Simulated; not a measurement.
**Molecular dynamics of Rb2Ta2Cu3Se8**

input.yaml

```yaml
accuracy: low
crystal:
  lattice:
    - [7.900512, 0.0, 0.0]
    - [0.0, 9.815613, 2.918118]
    - [0.0, -9.815613, 2.918118]
  atoms:
    - { symbol: Rb, position: [0.25, 0.51958, 0.88542] }
    - { symbol: Rb, position: [0.75, 0.88542, 0.51958] }
    - { symbol: Ta, position: [0.25, 0.56412, 0.347] }
    - { symbol: Ta, position: [0.75, 0.347, 0.56412] }
    - { symbol: Cu, position: [0.0, 0.4351, 0.4351] }
    - { symbol: Cu, position: [0.5, 0.4351, 0.4351] }
    - { symbol: Cu, position: [0.75, 0.85022, 0.06258] }
    - { symbol: Se, position: [0.25, 0.91177, 0.49383] }
    - { symbol: Se, position: [0.75, 0.49383, 0.91177] }
    - { symbol: Se, position: [0.99554, 0.31806, 0.10232] }
    - { symbol: Se, position: [0.50446, 0.31806, 0.10232] }
    - { symbol: Se, position: [0.00446, 0.10232, 0.31806] }
    - { symbol: Se, position: [0.49554, 0.10232, 0.31806] }
    - { symbol: Se, position: [0.25, 0.70442, 0.69658] }
    - { symbol: Se, position: [0.75, 0.69658, 0.70442] }
basis:
  ecutwfc: 420.0
kpoints:
  mp_grid: { grid: [2, 2, 2] }
hamiltonian:
  xc: pbesol
scf:
  occupations: { method: fermi_dirac, width: 0.05 }
  lower_state_search: "off"
md:
  timestep: 4.5
  n_steps: 190
  ensemble: nvt_langevin
  temperature: 500.0
  initial_velocities: maxwell_boltzmann
  seed: 301112
  friction: 0.02
```

Run as:

```bash
$ dft run input.yaml --threads 4 --pin off --max-ram 10240MiB --backend cpu --events-out ev --progress --plain --runs-dir out
```

It starts from an unrelaxed structure (largest force component 1.00 eV/Å).

Output, in part (step lines):

```
md step     0: t =     0.00 fs  T =   466.7 K  F+E_penalty+E_count = -89216.53644286 eV  E_kin = 0.904820 eV  (14 SCF iters)
md step     1: t =     4.50 fs  T =   505.2 K  F+E_penalty+E_count = -89216.56455336 eV  E_kin = 0.979502 eV  (12 SCF iters)
md step     2: t =     9.00 fs  T =   547.0 K  F+E_penalty+E_count = -89216.58739296 eV  E_kin = 1.060654 eV  (12 SCF iters)
md step     3: t =    13.50 fs  T =   491.7 K  F+E_penalty+E_count = -89216.60157839 eV  E_kin = 0.953351 eV  (12 SCF iters)
md step     4: t =    18.00 fs  T =   430.8 K  F+E_penalty+E_count = -89216.60056668 eV  E_kin = 0.835263 eV  (12 SCF iters)
md step     5: t =    22.50 fs  T =   388.9 K  F+E_penalty+E_count = -89216.58338049 eV  E_kin = 0.754015 eV  (11 SCF iters)
md step     6: t =    27.00 fs  T =   381.7 K  F+E_penalty+E_count = -89216.55540593 eV  E_kin = 0.740119 eV  (11 SCF iters)
md step     7: t =    31.50 fs  T =   424.3 K  F+E_penalty+E_count = -89216.51004340 eV  E_kin = 0.822653 eV  (10 SCF iters)
[... lines left out ...]
md step   190: t =   855.00 fs  T =   359.0 K  F+E_penalty+E_count = -89216.25441146 eV  E_kin = 0.696113 eV  (13 SCF iters)
```

The steps, from the saved trajectory:

```
time (fs)  T (K)  potential energy less start (eV)
      0.0    467                             0.000
     27.0    382                            -0.019
     54.0    436                             0.310
     81.0    612                             0.311
    108.0    535                             0.625
    135.0    563                             0.553
    162.0    400                             0.693
    189.0    393                             0.399
    216.0    493                             0.510
    243.0    522                             0.624
    270.0    513                             0.420
    297.0    475                             0.293
    324.0    509                             0.291
    351.0    466                             0.298
    378.0    749                             0.353
    405.0    495                             0.661
    432.0    652                             0.892
    459.0    730                             0.716
    486.0    446                             0.432
    513.0    523                             0.283
    540.0    399                             0.578
    567.0    434                             0.497
    594.0    534                             0.351
    621.0    584                             0.579
    648.0    624                             0.475
    675.0    372                             0.362
    702.0    317                             0.304
    729.0    307                             0.182
    756.0    349                             0.237
    783.0    380                             0.229
    810.0    343                             0.263
    837.0    300                             0.360
```

The run went to its last step. A run of 0.85 ps of so small a system gives no equilibrium averages. Limits of this set-up: coarse k mesh, odd electron count without spin, low accuracy level.

Mean squared displacements from the first frame to the last, about the centre of mass: Rb 0.13 Å², Ta 0.03 Å², Cu 0.05 Å², Se 0.12 Å².

Last frame:

```xyz
15
Lattice="7.9005 0.0000 0.0000 0.0000 9.8156 2.9181 0.0000 -9.8156 2.9181" Properties=species:S:1:pos:R:3
Rb 2.290 -3.760 3.915
Rb 5.596 3.319 4.205
Ta 1.923 1.907 2.785
Ta 5.950 -2.347 2.481
Cu -0.128 -0.133 2.632
Cu 3.725 -0.391 2.335
Cu 5.794 7.657 2.602
Se 2.204 3.832 4.184
Se 6.165 -4.027 4.166
Se 7.682 1.914 1.526
Se 3.427 1.764 0.984
Se 0.034 -2.134 1.157
Se 3.901 -2.592 1.094
Se 1.925 -0.203 3.944
Se 5.598 -0.312 3.827
```

Run time: 31 min on 4 threads of Arm Neoverse V1, with other jobs on the host, peak memory 2.1 GiB.
